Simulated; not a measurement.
# YbHf: one candidate of a structure search

Aim: relax a trial structure of YbHf and see where it ends.

Computed with an electronic-structure code (DFT PBE, scalar-relativistic, plane waves, PAW, unless a step's input says otherwise).

### 1 The structure to begin with

Symmetry: Fm-3m, No. 225, cubic system. Conventional cell: a = 5.612 Å, b = 5.612 Å, c = 5.612 Å, α = 90.00°, β = 90.00°, γ = 90.00°. Yb (site symmetry m-3m) is surrounded by 6 Hf at 2.81 Å. Around Hf (site symmetry m-3m) lie 6 Yb at 2.81 Å.

Structure file:

```cif
data_structure
_symmetry_space_group_name_H-M 'P 1'
_symmetry_Int_Tables_number 1
_cell_length_a 3.9680
_cell_length_b 3.9680
_cell_length_c 3.9680
_cell_angle_alpha 60.000
_cell_angle_beta 60.000
_cell_angle_gamma 60.000
_cell_volume 44.18
loop_
_atom_site_label
_atom_site_type_symbol
_atom_site_fract_x
_atom_site_fract_y
_atom_site_fract_z
_atom_site_occupancy
Yb1 Yb 0.00000 0.00000 0.00000 1
Hf1 Hf 0.50000 0.50000 0.50000 1
```

The cell is invented: species swapped into a database cell of SrS (Fm-3m, No. 225), with Yb on the Sr sites and Hf on the S sites. Its size is a rough estimate.

### 2 A first look at the guess

input.yaml

```yaml
crystal:
  lattice:
    - [0.0, 2.80577104, 2.80577104]
    - [2.80577104, 0.0, 2.80577104]
    - [2.80577104, 2.80577104, 0.0]
  atoms:
    - { symbol: Yb, position: [0.0, 0.0, 0.0] }
    - { symbol: Hf, position: [0.5, 0.5, 0.5] }
basis:
  ecutwfc: 420
kpoints:
  mp_grid: { grid: [6, 6, 6] }
hamiltonian:
  xc: pbe
scf:
  occupations: { method: gaussian, width: 0.1 }
  lower_state_search: "off"
output:
  forces: true
  stress: true
  eigenvalues: true
```

On the command line:

```sh
$ dft run input.yaml --threads 1 --pin off --max-ram 2560MiB --backend cpu --events-out ev --progress --plain --runs-dir out
```

The program printed, cut to the lines that bear on the results:

```text
Warning: RAYON_NUM_THREADS=1 ignored (pool sized by the plan → 1); use --threads N
[...]
Pseudopotentials: kind: paw
Pseudopotential: Yb, paw, valence charge 24, recommended cutoff 420 eV (normal), Yb.paw
Pseudopotential: Hf, paw, valence charge 26, recommended cutoff 420 eV (normal), Hf.paw
Functional definition: PBE
[...]
Crystal: 2 atoms, lattice volume = 44.176 Å³
Basis set: ecut = 420 eV, 869 PW (Γ), exchange–correlation on 54×54×54 points (8 copies of the dense FFT grid, shifted against one another)
Bands: 30, of which v1, the nominal top of the filled ones, is band 25 counted from 1 (24 counted from 0)
Symmetry: 48 space group operations
Space group: Fm-3m (ITA 225), of the structure as read, at distance tolerance 3.5e-5 Å
k-points: 16 of 216
[...]
SCF iter   1: F=—  HF=-29513.569042 eV  |F-HF|=—  |Δ(HF+E_count)|=         —  Δρ=9.47e-3  dr2=5.13e-2  ethr=1.77e-3  ⟨swp⟩=4.9  Hψ=2034  notcnv=0
[...]
SCF iter   7: F=-29513.559140 eV  HF=-29513.559140 eV  |F-HF|=3.02e-8  |Δ(HF+E_count)|=   2.59e-8  Δρ=3.61e-6  dr2=3.73e-9  ethr=9.03e-11  ⟨swp⟩=6.5  Hψ=2419  notcnv=0
[...]
SCF converged after 7 iterations
Free energy (F): -29513.559140 eV
[...]
E sigma→0 (E₀):  -29513.556238 eV
Entropy (-TS):   -0.005804 eV (-2.902 meV/atom)
Fermi energy:    18.888459 eV
[...]
--- Forces (eV/Å), atoms counted from 1 ---
  atom   1  Yb    -0.00000000    -0.00000000     0.00000000
  atom   2  Hf     0.00000000    -0.00000000     0.00000000
[...]
--- Stress (GPa, compression-positive) ---
       14.274246       0.000000      -0.000000
       -0.000000      14.274246      -0.000000
        0.000000       0.000000      14.274246
  P = ⅓ Tr σ = 14.2742 GPa (142.742 kbar)
--- Band table (eV; the first three rows and the last of 16) ---
[...]
```

Wall time 1.6 s (1 thread of Arm Neoverse V2, shared host); peak memory 0.32 GiB.

The probe gives pressure 14.3 GPa, largest force 0.00 eV/Å, gap on this mesh none (metal). A guess like this is first relaxed loosely on the coarse mesh.

### 3 Rough relaxation on the coarse mesh

input.yaml: that of step 2 with these lines changed.

```diff
@@ -21 +21,6 @@
   eigenvalues: true
+relax:
+  adjacent_minimum: "off"
+  f_tol: 0.04
+  max_steps: 70
+  cell: { stress_tol: 0.4 }
```

On the command line:

```sh
$ dft run input.yaml --threads 1 --pin off --max-ram 2560MiB --backend cpu --events-out ev --progress --plain --runs-dir out
```

The program printed:

```text
Warning: RAYON_NUM_THREADS=1 ignored (pool sized by the plan → 1); use --threads N
Engine: dft, aarch64-unknown-linux-gnu
[... 4 set-up lines as earlier in the session ...]
  parameter kappa = 0.804
  parameter beta = 0.06672455060314922
  exchange = pbe_x(kappa = kappa, mu = beta*pi^2/3)
  correlation = pbe_c(beta = beta)
Crystal: 2 atoms, lattice volume = 44.176 Å³
Basis set: ecut = 420 eV, 869 PW (Γ), exchange–correlation on 54×54×54 points (8 copies of the dense FFT grid, shifted against one another)
Bands: 30, of which v1, the nominal top of the filled ones, is band 25 counted from 1 (24 counted from 0)
[... 2 set-up lines as earlier in the session ...]
k-points: 16 of 216
Non-local potential: Yb, projectors of the file, l = 0: 3, l = 1: 2, l = 2: 2, l = 3: 3
Non-local potential: Hf, projectors of the file, l = 0: 3, l = 1: 2, l = 2: 2, l = 3: 3
PAW form: soft (Blöchl's): semilocal exchange-correlation on the pseudo side does not see the compensation charge
PAW one-centre angular grid: Yb, 590 points (default); XC on 64 Gauss nodes
PAW one-centre angular grid: Hf, 590 points (default); XC on 64 Gauss nodes
Initial density: superposition of atomic densities (neutral atoms: chi_scale 0, normalization atom), corrected by the library's trained network
Initial wavefunctions: pseudopotential atomic-orbital guess
Functional: x = pbe(κ = 0.804, μ = 0.2195149727645171), c = pbe(β = 0.06672455060314922)
SCF iter   1: F=—  HF=-29513.569042 eV  |F-HF|=—  |Δ(HF+E_count)|=         —  Δρ=9.47e-3  dr2=5.13e-2  ethr=1.77e-3  ⟨swp⟩=4.9  Hψ=2034  notcnv=0
preconditioner: auto → none  [insulator: Δε(μ)=0.156 eV  Ē_g=13.564 eV  σ=0.100 eV  W_gap=0.72  n_scr=14 (ndim 8)  ℏωp=37.9 eV  f_vac=0.000  D(μ)=1.34/eV (n_scr^D=14)  ε∞_Penn≈8.8]
SCF iter   2: F=—  HF=-29513.561090 eV  |F-HF|=—  |Δ(HF+E_count)|=   7.95e-3  Δρ=5.74e-3  dr2=1.50e-2  ethr=1.03e-4  ⟨swp⟩=1.9  Hψ=734  notcnv=0
SCF iter   3: F=—  HF=-29513.559472 eV  |F-HF|=—  |Δ(HF+E_count)|=   1.62e-3  Δρ=7.85e-4  dr2=4.04e-4  ethr=3.01e-5  ⟨swp⟩=2.0  Hψ=867  notcnv=0
SCF iter   4: F=—  HF=-29513.559139 eV  |F-HF|=—  |Δ(HF+E_count)|=   3.33e-4  Δρ=4.05e-4  dr2=5.64e-5  ethr=8.07e-7  ⟨swp⟩=2.1  Hψ=872  notcnv=0
SCF iter   5: F=—  HF=-29513.559143 eV  |F-HF|=—  |Δ(HF+E_count)|=   3.68e-6  Δρ=1.48e-4  dr2=7.46e-6  ethr=1.13e-7  ⟨swp⟩=2.0  Hψ=827  notcnv=0
SCF iter   6: F=—  HF=-29513.559140 eV  |F-HF|=—  |Δ(HF+E_count)|=   2.70e-6  Δρ=1.70e-5  dr2=4.52e-8  ethr=2.00e-10  ⟨swp⟩=8.6  Hψ=3398  notcnv=0
SCF iter   7: F=-29513.559140 eV  HF=-29513.559140 eV  |F-HF|=3.02e-8  |Δ(HF+E_count)|=   2.59e-8  Δρ=3.61e-6  dr2=3.73e-9  ethr=9.03e-11  ⟨swp⟩=6.5  Hψ=2419  notcnv=0
SCF 1 converged in 7 iterations: F = -29513.559140 eV  dr2 = 3.73e-9
relax step   1: F+E_penalty+E_count = -29513.55913989 eV  Δ(F+E_penalty+E_count) = +0.000e0 eV  max|allowed force component| = 4.003e-29 eV/Å  Δτ_max = 0.0000 Å  P = +14.274 GPa  Ω = 44.176 Å³  (7 SCF iters, dr2 threshold 1.00e-7 eV, accepted)
Crystal: 2 atoms, lattice volume = 50.957 Å³
Basis set: ecut = 420 eV, 965 PW (Γ), exchange–correlation on 54×54×54 points (8 copies of the dense FFT grid, shifted against one another)
Initial density: handed on by an earlier stage of this run
Initial wavefunctions: those handed on with the density
iter 1 solved again at ethr=2.10e-3 eV; its pass at ethr=3.10e-3 eV (dr2=1.05e0 eV) is discarded
SCF iter   1: F=—  HF=-29514.050497 eV  |F-HF|=—  |Δ(HF+E_count)|=         —  Δρ=4.70e-2  dr2=1.02e0  ethr=2.10e-3  ⟨swp⟩=1.9  Hψ=3411  notcnv=0
preconditioner: auto → Kerker (q_TF=auto, 2.720 Å⁻¹)  [metal: Δε(μ)=0.026 eV  Ē_g=13.556 eV  σ=0.100 eV  W_gap=0.15  n_scr=14 (ndim 8)  ℏωp=35.3 eV  f_vac=0.000  D(μ)=3.72/eV (n_scr^D=50)]
SCF iter   2: F=—  HF=-29513.926555 eV  |F-HF|=—  |Δ(HF+E_count)|=   1.24e-1  Δρ=4.57e-3  dr2=1.06e-2  ethr=2.03e-3  ⟨swp⟩=2.9  Hψ=831  notcnv=0
SCF iter   3: F=—  HF=-29513.919559 eV  |F-HF|=—  |Δ(HF+E_count)|=   7.00e-3  Δρ=3.58e-3  dr2=9.23e-3  ethr=2.12e-5  ⟨swp⟩=3.0  Hψ=1224  notcnv=0  defer=2
SCF iter   4: F=—  HF=-29513.916752 eV  |F-HF|=—  |Δ(HF+E_count)|=   2.81e-3  Δρ=1.83e-3  dr2=2.21e-3  ethr=1.85e-5  ⟨swp⟩=2.6  Hψ=950  notcnv=0  defer=2
SCF iter   5: F=—  HF=-29513.917091 eV  |F-HF|=—  |Δ(HF+E_count)|=   3.39e-4  Δρ=7.05e-4  dr2=8.45e-5  ethr=4.42e-6  ⟨swp⟩=2.2  Hψ=877  notcnv=0  defer=2
SCF iter   6: F=—  HF=-29513.917217 eV  |F-HF|=—  |Δ(HF+E_count)|=   1.26e-4  Δρ=6.17e-4  dr2=1.21e-4  ethr=1.69e-7  ⟨swp⟩=3.5  Hψ=1171  notcnv=0  defer=2
SCF iter   7: F=—  HF=-29513.917229 eV  |F-HF|=—  |Δ(HF+E_count)|=   1.22e-5  Δρ=1.39e-4  dr2=1.25e-5  ethr=1.69e-7  ⟨swp⟩=2.1  Hψ=775  notcnv=0  defer=2
SCF iter   8: F=—  HF=-29513.917229 eV  |F-HF|=—  |Δ(HF+E_count)|=   5.22e-7  Δρ=1.43e-4  dr2=8.89e-6  ethr=2.51e-8  ⟨swp⟩=2.1  Hψ=880  notcnv=0  defer=2
SCF iter   9: F=—  HF=-29513.917229 eV  |F-HF|=—  |Δ(HF+E_count)|=   5.61e-7  Δρ=6.92e-5  dr2=2.00e-6  ethr=1.78e-8  ⟨swp⟩=1.1  Hψ=475  notcnv=0  defer=2
SCF iter  10: F=—  HF=-29513.917229 eV  |F-HF|=—  |Δ(HF+E_count)|=   1.55e-7  Δρ=2.53e-5  dr2=2.57e-7  ethr=3.99e-9  ⟨swp⟩=1.6  Hψ=624  notcnv=0  defer=2
SCF iter  11: F=-29513.917229 eV  HF=-29513.917229 eV  |F-HF|=6.66e-9  |Δ(HF+E_count)|=   3.14e-9  Δρ=2.72e-6  dr2=4.31e-9  ethr=4.00e-10  ⟨swp⟩=8.1  Hψ=2604  notcnv=0
SCF 2 converged in 11 iterations: F = -29513.917229 eV  dr2 = 4.31e-9
relax step   2: F+E_penalty+E_count = -29513.91722867 eV  Δ(F+E_penalty+E_count) = -3.581e-1 eV  max|allowed force component| = 5.389e-29 eV/Å  Δτ_max = 0.0000 Å  P = +4.119 GPa  Ω = 50.957 Å³  energy of the carried Pulay correction = -1.427e-3 eV  (11 SCF iters, dr2 threshold 2.00e-7 eV, accepted)
Crystal: 2 atoms, lattice volume = 54.333 Å³
Basis set: ecut = 420 eV, 1067 PW (Γ), exchange–correlation on 54×54×54 points (8 copies of the dense FFT grid, shifted against one another)
iter 1 solved again at ethr=5.22e-4 eV; its pass at ethr=3.10e-3 eV (dr2=2.61e-1 eV) is discarded
SCF iter   1: F=—  HF=-29513.993856 eV  |F-HF|=—  |Δ(HF+E_count)|=         —  Δρ=2.23e-2  dr2=2.40e-1  ethr=5.22e-4  ⟨swp⟩=1.9  Hψ=3141  notcnv=0
preconditioner: auto → Kerker (q_TF=auto, 2.691 Å⁻¹)  [metal: Δε(μ)=0.070 eV  Ē_g=13.301 eV  σ=0.100 eV  W_gap=0.38  n_scr=14 (ndim 8)  ℏωp=34.2 eV  f_vac=0.000  D(μ)=4.42/eV (n_scr^D=58)]
SCF iter   2: F=—  HF=-29513.972876 eV  |F-HF|=—  |Δ(HF+E_count)|=   2.10e-2  Δρ=7.73e-3  dr2=2.98e-2  ethr=4.81e-4  ⟨swp⟩=1.8  Hψ=525  notcnv=0
SCF iter   3: F=—  HF=-29513.971428 eV  |F-HF|=—  |Δ(HF+E_count)|=   1.45e-3  Δρ=8.03e-4  dr2=1.21e-4  ethr=5.95e-5  ⟨swp⟩=2.2  Hψ=786  notcnv=0
SCF iter   4: F=—  HF=-29513.971539 eV  |F-HF|=—  |Δ(HF+E_count)|=   1.11e-4  Δρ=5.44e-4  dr2=2.90e-4  ethr=2.41e-7  ⟨swp⟩=3.0  Hψ=1309  notcnv=0
SCF iter   5: F=—  HF=-29513.971600 eV  |F-HF|=—  |Δ(HF+E_count)|=   6.10e-5  Δρ=5.92e-4  dr2=1.16e-4  ethr=2.41e-7  ⟨swp⟩=2.1  Hψ=843  notcnv=0
SCF iter   6: F=—  HF=-29513.971644 eV  |F-HF|=—  |Δ(HF+E_count)|=   4.39e-5  Δρ=5.55e-4  dr2=1.21e-4  ethr=2.32e-7  ⟨swp⟩=2.0  Hψ=624  notcnv=0
SCF iter   7: F=—  HF=-29513.971654 eV  |F-HF|=—  |Δ(HF+E_count)|=   9.76e-6  Δρ=3.46e-4  dr2=5.25e-5  ethr=2.32e-7  ⟨swp⟩=1.7  Hψ=634  notcnv=0
SCF iter   8: F=—  HF=-29513.971651 eV  |F-HF|=—  |Δ(HF+E_count)|=   2.79e-6  Δρ=3.37e-5  dr2=4.91e-7  ethr=1.05e-7  ⟨swp⟩=1.9  Hψ=676  notcnv=0
SCF iter   9: F=—  HF=-29513.971651 eV  |F-HF|=—  |Δ(HF+E_count)|=   3.53e-7  Δρ=3.03e-5  dr2=4.18e-7  ethr=4.00e-10  ⟨swp⟩=9.2  Hψ=3047  notcnv=0
SCF iter  10: F=-29513.971651 eV  HF=-29513.971651 eV  |F-HF|=1.83e-7  |Δ(HF+E_count)|=   3.43e-8  Δρ=1.96e-5  dr2=1.73e-7  ethr=4.00e-10  ⟨swp⟩=4.0  Hψ=2097  notcnv=0
SCF 3 converged in 10 iterations: F = -29513.971651 eV  dr2 = 1.73e-7
relax step   3: F+E_penalty+E_count = -29513.97165107 eV  Δ(F+E_penalty+E_count) = -5.442e-2 eV  max|allowed force component| = 1.696e-29 eV/Å  Δτ_max = 0.0000 Å  P = +1.219 GPa  Ω = 54.333 Å³  energy of the carried Pulay correction = -2.064e-3 eV  (10 SCF iters, dr2 threshold 2.00e-7 eV, accepted)
Crystal: 2 atoms, lattice volume = 55.888 Å³
iter 1 solved again at ethr=1.06e-4 eV; its pass at ethr=3.10e-3 eV (dr2=5.32e-2 eV) is discarded
SCF iter   1: F=—  HF=-29513.981603 eV  |F-HF|=—  |Δ(HF+E_count)|=         —  Δρ=1.03e-2  dr2=5.27e-2  ethr=1.06e-4  ⟨swp⟩=2.0  Hψ=2875  notcnv=0
preconditioner: auto → Kerker (q_TF=auto, 2.678 Å⁻¹)  [metal: Δε(μ)=0.043 eV  Ē_g=13.210 eV  σ=0.100 eV  W_gap=0.24  n_scr=14 (ndim 8)  ℏωp=33.7 eV  f_vac=0.000  D(μ)=4.22/eV (n_scr^D=58)]
SCF iter   2: F=—  HF=-29513.977767 eV  |F-HF|=—  |Δ(HF+E_count)|=   3.84e-3  Δρ=4.24e-3  dr2=9.12e-3  ethr=1.05e-4  ⟨swp⟩=1.1  Hψ=482  notcnv=0
SCF iter   3: F=—  HF=-29513.977437 eV  |F-HF|=—  |Δ(HF+E_count)|=   3.31e-4  Δρ=3.26e-4  dr2=3.61e-5  ethr=1.82e-5  ⟨swp⟩=2.0  Hψ=630  notcnv=0
SCF iter   4: F=—  HF=-29513.977473 eV  |F-HF|=—  |Δ(HF+E_count)|=   3.61e-5  Δρ=3.10e-4  dr2=7.95e-5  ethr=7.22e-8  ⟨swp⟩=3.0  Hψ=1144  notcnv=0
SCF iter   5: F=—  HF=-29513.977498 eV  |F-HF|=—  |Δ(HF+E_count)|=   2.52e-5  Δρ=2.08e-4  dr2=1.30e-5  ethr=7.22e-8  ⟨swp⟩=2.6  Hψ=950  notcnv=0
SCF iter   6: F=—  HF=-29513.977501 eV  |F-HF|=—  |Δ(HF+E_count)|=   2.82e-6  Δρ=2.12e-4  dr2=1.61e-5  ethr=2.61e-8  ⟨swp⟩=2.0  Hψ=778  notcnv=0
SCF iter   7: F=—  HF=-29513.977500 eV  |F-HF|=—  |Δ(HF+E_count)|=   5.32e-7  Δρ=1.17e-4  dr2=5.10e-6  ethr=2.61e-8  ⟨swp⟩=2.1  Hψ=822  notcnv=0
SCF iter   8: F=—  HF=-29513.977499 eV  |F-HF|=—  |Δ(HF+E_count)|=   7.88e-7  Δρ=3.15e-5  dr2=4.18e-7  ethr=1.02e-8  ⟨swp⟩=3.2  Hψ=1081  notcnv=0
SCF iter   9: F=-29513.977499 eV  HF=-29513.977499 eV  |F-HF|=5.66e-9  |Δ(HF+E_count)|=   4.01e-8  Δρ=3.41e-6  dr2=5.09e-9  ethr=4.00e-10  ⟨swp⟩=7.2  Hψ=2436  notcnv=0
SCF 4 converged in 9 iterations: F = -29513.977499 eV  dr2 = 5.09e-9
relax step   4: F+E_penalty+E_count = -29513.97749937 eV  Δ(F+E_penalty+E_count) = -5.848e-3 eV  max|allowed force component| = 5.995e-29 eV/Å  Δτ_max = 0.0000 Å  P = +0.060 GPa  Ω = 55.888 Å³  energy of the carried Pulay correction = -2.344e-3 eV  (9 SCF iters, dr2 threshold 2.00e-7 eV, accepted)
Basis set: ecut = 420 eV, 1067 PW (Γ), exchange–correlation on 60×60×60 points (8 copies of the dense FFT grid, shifted against one another)
Initial wavefunctions: pseudopotential atomic-orbital guess (no wavefunctions were taken with the density)
iter 1 solved again at ethr=2.52e-8 eV; its pass at ethr=3.10e-3 eV (dr2=1.26e-5 eV) is discarded
SCF iter   1: F=—  HF=-29513.980416 eV  |F-HF|=—  |Δ(HF+E_count)|=         —  Δρ=3.32e-4  dr2=8.60e-6  ethr=2.52e-8  ⟨swp⟩=4.6  Hψ=3695  notcnv=0
preconditioner: auto → Kerker (q_TF=auto, 2.678 Å⁻¹)  [metal: Δε(μ)=0.043 eV  Ē_g=13.172 eV  σ=0.100 eV  W_gap=0.24  n_scr=14 (ndim 8)  ℏωp=33.7 eV  f_vac=0.000  D(μ)=4.17/eV (n_scr^D=58)]
SCF iter   2: F=—  HF=-29513.980399 eV  |F-HF|=—  |Δ(HF+E_count)|=   1.63e-5  Δρ=2.15e-4  dr2=7.90e-6  ethr=1.72e-8  ⟨swp⟩=2.9  Hψ=971  notcnv=0
SCF iter   3: F=—  HF=-29513.980408 eV  |F-HF|=—  |Δ(HF+E_count)|=   8.88e-6  Δρ=1.03e-4  dr2=1.52e-6  ethr=1.58e-8  ⟨swp⟩=2.0  Hψ=835  notcnv=0
SCF iter   4: F=—  HF=-29513.980400 eV  |F-HF|=—  |Δ(HF+E_count)|=   8.27e-6  Δρ=2.04e-5  dr2=2.98e-7  ethr=3.03e-9  ⟨swp⟩=2.1  Hψ=856  notcnv=0
SCF iter   5: F=—  HF=-29513.980400 eV  |F-HF|=—  |Δ(HF+E_count)|=   9.45e-9  Δρ=3.15e-6  dr2=7.88e-9  ethr=5.95e-10  ⟨swp⟩=2.1  Hψ=888  notcnv=0
SCF iter   6: F=—  HF=-29513.980400 eV  |F-HF|=—  |Δ(HF+E_count)|=   5.11e-9  Δρ=8.28e-7  dr2=3.65e-10  ethr=2.56e-12  ⟨swp⟩=4.9  Hψ=2695  notcnv=0
SCF iter   7: F=-29513.980400 eV  HF=-29513.980400 eV  |F-HF|=1.96e-10  |Δ(HF+E_count)|=  3.20e-10  Δρ=2.61e-7  dr2=3.40e-11  ethr=1.00e-12  ⟨swp⟩=5.4  Hψ=2065  notcnv=0
SCF 5 converged in 7 iterations: F = -29513.980400 eV  dr2 = 3.40e-11
relax step   5: F+E_penalty+E_count = -29513.98040004 eV  Δ(F+E_penalty+E_count) = -2.901e-3 eV  max|allowed force component| = 1.062e-28 eV/Å  Δτ_max = 0.0000 Å  P = +0.147 GPa  Ω = 55.888 Å³  stress off target by 1.47e-1 GPa  SCF on the basis re-selected at this cell (its energy is not comparable with the rows above)  (7 SCF iters)
basis re-selected at this cell: Δ(F+E_penalty+E_count) = -2.901e-3 eV, ΔP = +0.087 GPa vs the last step (what re-selecting the basis moved, of the pressure what is left beyond the Pulay correction that the steps carried, after the strain that the cell walked since its last selection, with what the two solves' SCF thresholds leave and, on support functions, any second-order correction that the steps lacked; it is no measure of the basis error at this ecutwfc). The dense FFT grid was sized anew with the basis: this SCF ran on 30×30×30 points, the steps before it on 27×27×27, so part of this shift can come from that change (see relax.cell in the input reference). This SCF's stress stands 1.47e-1 GPa from its target on what of the cell is left free (relax.cell.stress_tol is 4.00e-1 GPa) and its largest allowed force component is 1.06e-28 eV/Å (relax.f_tol is 4.00e-2 eV/Å): within both
SCF converged after 7 iterations
Free energy (F): -29513.980400 eV
Harris-Foulkes:  -29513.980400 eV  (|F-HF|=1.96e-10)
Internal energy: -29513.959565 eV  (E = F + TS)
E sigma→0 (E₀):  -29513.969983 eV
Entropy (-TS):   -0.020835 eV (-10.417 meV/atom)
Fermi energy:    14.534583 eV
--- Per-component energies (eV) ---
  E_band       = -23.953250
  E_kinetic    = 788.124794
  E_local      = -11678.864735  (includes V_loc(G=0)·N_el)
  E_nonlocal   = -709.964572
  E_hartree    = 5249.046128
  E_xc         = -466.130587
  E_vxc        = -473.076883  (∫ρ·V_xc dr)
  E_paw        = -14273.152107  (= ΣΔE_a)
  E_vpaw       = 1551.736055  (= ΣTr[D̂ρ^β])
  E_aug_tail   = 0.000001  (compensation charges beyond the density's cutoff)
  E_ewald      = -8423.018487
  E_smearing   = -0.020835  (= −TS)
  E_closure    = -0.000000  (closes the sum)
  Σ components = -29513.980400   (vs F -29513.980400, Δ=0.00e0)
--- Forces (eV/Å), atoms counted from 1 ---
  atom   1  Yb     0.00000000     0.00000000    -0.00000000
  atom   2  Hf    -0.00000000     0.00000000     0.00000000
  max |Σ_I F_I| component: 1.91e-28 eV/Å
--- Stress (GPa, compression-positive) ---
        0.147196       0.000000       0.000000
        0.000000       0.147196       0.000000
        0.000000       0.000000       0.147196
  P = ⅓ Tr σ = 0.1472 GPa (1.472 kbar)
--- Band table (eV; the first three rows and the last of 16) ---
  k-point 0: bands = ["-47.9244", "-36.8712", "-16.5819", "-16.5819", "-16.5819", "-9.1415", "-9.1415", "-9.1415", "2.0901", "2.0920", "2.0920", "2.0920", "2.0946", "2.0946", "2.0946", "8.7287", "13.8180", "13.8180", "13.8180", "13.8330", "13.8330", "13.8330", "13.8400", "13.8400", "13.8669", "13.9053", "13.9053", "13.9053", "21.2113", "21.5442"]
  k-point 1: bands = ["-47.9242", "-36.8710", "-16.5863", "-16.5816", "-16.5816", "-9.1681", "-9.1516", "-9.1516", "2.0904", "2.0911", "2.0911", "2.0912", "2.0933", "2.0933", "2.0946", "9.2321", "13.5751", "13.7715", "13.7715", "13.7757", "13.7757", "13.8377", "13.9059", "13.9781", "14.1948", "14.1948", "14.2620", "14.2620", "20.2425", "20.7686"]
  k-point 2: bands = ["-47.9238", "-36.8707", "-16.5953", "-16.5811", "-16.5811", "-9.2206", "-9.1717", "-9.1717", "2.0879", "2.0890", "2.0890", "2.0911", "2.0911", "2.0927", "2.0948", "10.6128", "13.2964", "13.7584", "13.7584", "13.7686", "13.7686", "13.8071", "13.9070", "13.9663", "14.9220", "14.9220", "15.2191", "15.2191", "17.9793", "18.6924"]
  k-point 15: bands = ["-47.9234", "-36.8696", "-16.6156", "-16.6042", "-16.5891", "-9.1892", "-9.1810", "-9.1669", "2.0894", "2.0896", "2.0901", "2.0902", "2.0918", "2.0919", "2.0943", "12.6292", "12.7967", "13.6610", "13.7324", "13.8233", "13.8513", "13.8557", "13.8837", "13.9281", "14.0230", "14.1278", "15.2787", "17.0713", "17.4571", "17.5806"]
--- Relaxed structure (4 steps of the walk, 4 accepted, 1 SCFs on fresh bases) ---
  F+E_penalty+E_count = -29513.98040004 eV   max|allowed force component| = 1.062e-28 eV/Å   (the final SCF, on the basis selected at the relaxed cell)
  cell:  # Å, volume = 55.8882 Å³
    - [-9.363259879023558e-34, 3.0345668822309753, 3.034566882230975]
    - [3.0345668822309753, 3.142411470912327e-33, 3.034566882230975]
    - [3.0345668822309753, 3.0345668822309753, 5.819356475245019e-34]
  atoms:
    - { symbol: Yb, position: [2.860072324955575e-36, 9.295235056064057e-36, 2.788570516803008e-35] }
    - { symbol: Hf, position: [0.5000000000000001, 0.5000000000000001, 0.5000000000000001] }
```

Run time: 9.4 s. Hardware: 1 thread of Arm Neoverse V2, shared host; peak memory 0.34 GiB.

The steps of the relaxation:

| step | energy from step 1 (eV/cell) | largest force component (eV/Å) | pressure (GPa) | volume (Å³) |
| --- | --- | --- | --- | --- |
| 1 | 0.0000 | 0.0000 | 14.27 | 44.18 |
| 2 | -0.3581 | 0.0000 | 4.12 | 50.96 |
| 3 | -0.4125 | 0.0000 | 1.22 | 54.33 |
| 4 | -0.4184 | 0.0000 | 0.06 | 55.89 |
| 5 | -0.4213 | 0.0000 | 0.15 | 55.89 |

Step 1 is the start. Step 5 repeats the geometry before it on a plane-wave basis chosen anew for that cell, so its energy need not be comparable with the rows above.

Lengths and angles in the start's conventional setting:

|  | before | after | change |
| --- | --- | --- | --- |
| a (Å) | 5.612 | 6.069 | +8.2 % |
| b (Å) | 5.612 | 6.069 | +8.2 % |
| c (Å) | 5.612 | 6.069 | +8.2 % |
| volume (Å³/atom) | 22.09 | 27.94 | +26.5 % |
| shortest distance (Å) | 2.806 | 3.035 | +8.2 % |
| space group (0.01 Å) | Fm-3m | Fm-3m | same |

The run keeps the 48 symmetry operations of the start, so it could not have lowered the symmetry.

(Part 1 of 2 ends here.)
